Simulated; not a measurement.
# C2H5BO: reading failed and doubtful runs

Aim: try 3 inputs for C2H5BO as typed, read how each ends, and find what has to change.

Method: the settings change from run to run; program: unnamed code, Gaussian basis.

### 1 The molecule

The geometry comes from an earlier relaxation with PBE0-D4 in a triple-zeta def2 set; it is a stationary point, not always the lowest conformer.

SMILES `CBC=O`, 9 atoms, charge 0, spin multiplicity 1.

Atoms are counted from 1 here; the program's logs count them from 0.

Bond lengths: C1–B2 1.550 Å, C1–H5 1.103 Å, C1–H6 1.091 Å, C1–H7 1.092 Å, B2–C3 1.573 Å, B2–H8 1.199 Å, C3–O4 1.214 Å, C3–H9 1.117 Å. Angles: B2–C1–H5 105.1°, B2–C1–H6 114.7°, B2–C1–H7 113.6°, H5–C1–H6 106.8°, H5–C1–H7 105.6°, H6–C1–H7 110.2°, C1–B2–C3 121.7°, C1–B2–H8 121.5°, C3–B2–H8 116.8°, B2–C3–O4 116.5°, B2–C3–H9 124.0°, O4–C3–H9 119.4°.

As a file:

```xyz
9
charge 0, multiplicity 1
C    -0.54882    0.78271   -0.75473
B     0.35959   -0.38711   -0.29788
C     0.50365   -0.77870    1.21920
O     1.34281   -0.17649    1.85740
H    -1.48909    0.30693   -1.07940
H    -0.80961    1.49187    0.03249
H    -0.17059    1.31376   -1.63025
H     1.00160   -1.02606   -1.08363
H    -0.10104   -1.57320    1.71971
```

### 2 Attempt 1

The input, in.yaml:

```yaml
crystal:
  periodic: [false, false, false]
  atoms:
    - {symbol: C, position_ang: [-0.548817, 0.782712, -0.754731]}
    - {symbol: B, position_ang: [0.359588, -0.387114, -0.297879]}
    - {symbol: C, position_ang: [0.503654, -0.778704, 1.219197]}
    - {symbol: O, position_ang: [1.342807, -0.176487, 1.857400]}
    - {symbol: H, position_ang: [-1.489092, 0.306931, -1.079402]}
    - {symbol: H, position_ang: [-0.809611, 1.491869, 0.032488]}
    - {symbol: H, position_ang: [-0.170591, 1.313755, -1.630251]}
    - {symbol: H, position_ang: [1.001598, -1.026062, -1.083635]}
    - {symbol: H, position_ang: [-0.101037, -1.573200, 1.719714]}
basis:
  gaussian: {orbitals: def2-mTZVPP}
hamiltonian: {xc: {name: HF}}
correlation: {method: mp2, frozen_orbitals: {C: 9}}
output: {forces: true}
```

The run is started by

```bash
$ dft run in.yaml --threads 2 --pin off --events-out ev --progress --plain --max-ram 4352MiB
```

What it wrote:

```text
Functional definition: HF
  name "HF"
  cite "Fock, Z. Phys. 61, 126 (1930) doi:10.1007/BF01340294"
  parent pbe
  exchange = exact_x
  correlation = 0
Error: "frozen_orbitals" has no count for B
```

Run time: 0.1 s. Hardware: 2 threads of AMD EPYC, shared host.

**Diagnosis.** The program refused the input. Frozen orbitals are typed for one element alone, and the program wants a count for each. Fix: leave frozen_orbitals out, or give every element a count that its core really has.

### 3 Attempt 2

The input, in.yaml:

```yaml
crystal:
  periodic: [false, false, false]
  atoms:
    - {symbol: C, position_ang: [-0.686021, 0.978390, -0.943413]}
    - {symbol: B, position_ang: [0.449485, -0.483892, -0.372348]}
    - {symbol: C, position_ang: [0.629568, -0.973380, 1.523996]}
    - {symbol: O, position_ang: [1.678509, -0.220608, 2.321750]}
    - {symbol: H, position_ang: [-1.861365, 0.383664, -1.349253]}
    - {symbol: H, position_ang: [-1.012014, 1.864836, 0.040610]}
    - {symbol: H, position_ang: [-0.213239, 1.642193, -2.037814]}
    - {symbol: H, position_ang: [1.251998, -1.282578, -1.354544]}
    - {symbol: H, position_ang: [-0.126296, -1.966500, 2.149642]}
basis:
  gaussian: {orbitals: "6-31G*"}
magnetization: {spin_polarized: true, initial_magnetization: 1}
hamiltonian: {xc: {name: B3LYP5}}
accuracy: high
```

The command is unchanged.

What it wrote:

```text
Error: a molecule whose nuclei and cores have a total charge of 30 cannot have a net charge of 0 together with 1 unpaired electrons
```

Run time: 0.05 s. Hardware: 2 threads of AMD EPYC, shared host.

What is wrong: The program refused the input. The number of unpaired electrons doesn't fit the electron count. Its coordinates are also moved off the relaxed structure. Fix: make charge and initial_magnetization agree: an even electron count takes an even number of unpaired electrons.

### 4 Attempt 3

The input, in.yaml:

```yaml
crystal:
  periodic: [false, false, false]
  atoms:
    - {symbol: C, position_ang: [-0.550668, 0.820431, -0.762524]}
    - {symbol: B, position_ang: [0.391516, -0.433862, -0.516301]}
    - {symbol: C, position_ang: [0.418661, -0.658791, 1.255762]}
    - {symbol: O, position_ang: [1.154227, -0.162360, 1.705816]}
    - {symbol: H, position_ang: [-1.408443, 0.449643, -1.058705]}
    - {symbol: H, position_ang: [-0.904846, 1.544112, 0.171301]}
    - {symbol: H, position_ang: [-0.131150, 1.155833, -1.687845]}
    - {symbol: H, position_ang: [0.886834, -1.016728, -1.014904]}
    - {symbol: H, position_ang: [-0.226398, -1.564509, 1.934756]}
basis:
  gaussian: {orbitals: def2-TZVPD}
total_charge: 1
magnetization: {spin_polarized: true, initial_magnetization: 1}
hamiltonian: {xc: {name: wB97X-V}}
relax: {f_tol: 0.0001, max_steps: 1}
```

Same command.

What it wrote:

```text
Functional definition: wB97X-V
  name "wB97X-V"
  cite "Mardirossian & Head-Gordon, Phys. Chem. Chem. Phys. 16, 9904 (2014) doi:10.1039/C3CP54374A"
  cite "Becke, J. Chem. Phys. 107, 8554 (1997) doi:10.1063/1.475007"
  cite "Vydrov & Van Voorhis, J. Chem. Phys. 133, 244103 (2010) doi:10.1063/1.3521275"
  parameter omega = 0.3/bohr
  parameter cx = 0.167
  parameter cx1 = 0.603
  parameter cx2 = 1.194
  parameter css0 = 0.556
  parameter css1 = -0.257
  parameter cos0 = 1.219
  parameter cos1 = -1.850
  parameter b = 6.0
  parameter c = 0.01
  exchange = spin_sum(e_x_unif_sr(omega)*poly(b97_u_x, 1 - cx, cx1, cx2)) + cx*exact_x_sr(omega) + exact_x_lr(omega)
  correlation = spin_sum(e_c_pw_same_spin*poly(b97_u_same, css0, css1))
      + integral(e_c_pw_opposite_spin*poly(b97_u_opposite, cos0, cos1)) + vv10(b, c)
952 factors; their error is unknown
441 factors; integrals over basis functions are off by at most 4.5e-7 eV
mean field evaluation 1: about -4854.6935 eV, gradient 5.1e1 eV
mean field evaluation 2: about -4856.1774 eV, gradient 4.8e1 eV
mean field evaluation 4: about -4863.8282 eV, gradient 2.0e0 eV
mean field evaluation 8: about -4863.8557 eV, gradient 7.9e-2 eV
mean field evaluation 16: about -4863.8471 eV, gradient 5.3e-4 eV
mean field -4863.84713552 eV, -178.7430853962 hartree, gradient 1.5e-5 eV, S^2 0.758665; 0 other end points of the search recorded, 0 dependent functions left out
the calculation of the forces begins
reference -4863.84713407 eV, -178.7430853431 hartree; 15, 14 occupied and 181, 182 virtual orbitals, 952 factors
relax step   1: F+E_penalty+E_count = -4863.84713552 eV  Δ(F+E_penalty+E_count) = +0.000e0 eV  max|allowed force component| = 2.272e1 eV/Å  Δτ_max = 0.0000 Å  (35 SCF iters, accepted)
Error: geometry relaxation did not converge after 1 steps: max|allowed force component| = 2.27e1 eV/Å (threshold 1.0e-4). Raise `relax.max_steps` over both its present limit and 1, loosen `relax.f_tol`, or start from a geometry closer to equilibrium. Where this run's directory can be resumed (`checkpoint.write`), a resume goes on for up to `relax.max_steps` more
```

Wall time 49 s (2 threads of AMD EPYC, shared host); peak memory 0.69 GiB.

Diagnosis: The run did not converge. The relaxation is allowed too few steps for its threshold. The start was also shaken off the relaxed geometry, so there is far to go. It also asks for charge 1 and multiplicity 2, another species or state than the molecule above. Its coordinates are also moved off the relaxed structure. To mend it, raise relax.max_steps, and set charge and spin to those of the species named.

### 5 Summary

| attempt | level | ended | cause | time |
| --- | --- | --- | --- | --- |
| 1 | MP2/def2-mTZVPP | refused | frozen orbitals are typed for one element alone, and the program wants a count for each | 0.1 s |
| 2 | B3LYP5/6-31G* | refused | the number of unpaired electrons doesn't fit the electron count | 0.05 s |
| 3 | wB97X-V/def2-TZVPD | not converged | the relaxation is allowed too few steps for its threshold | 49 s |

2 refused, 1 not converged. A refusal costs next to no computing time.
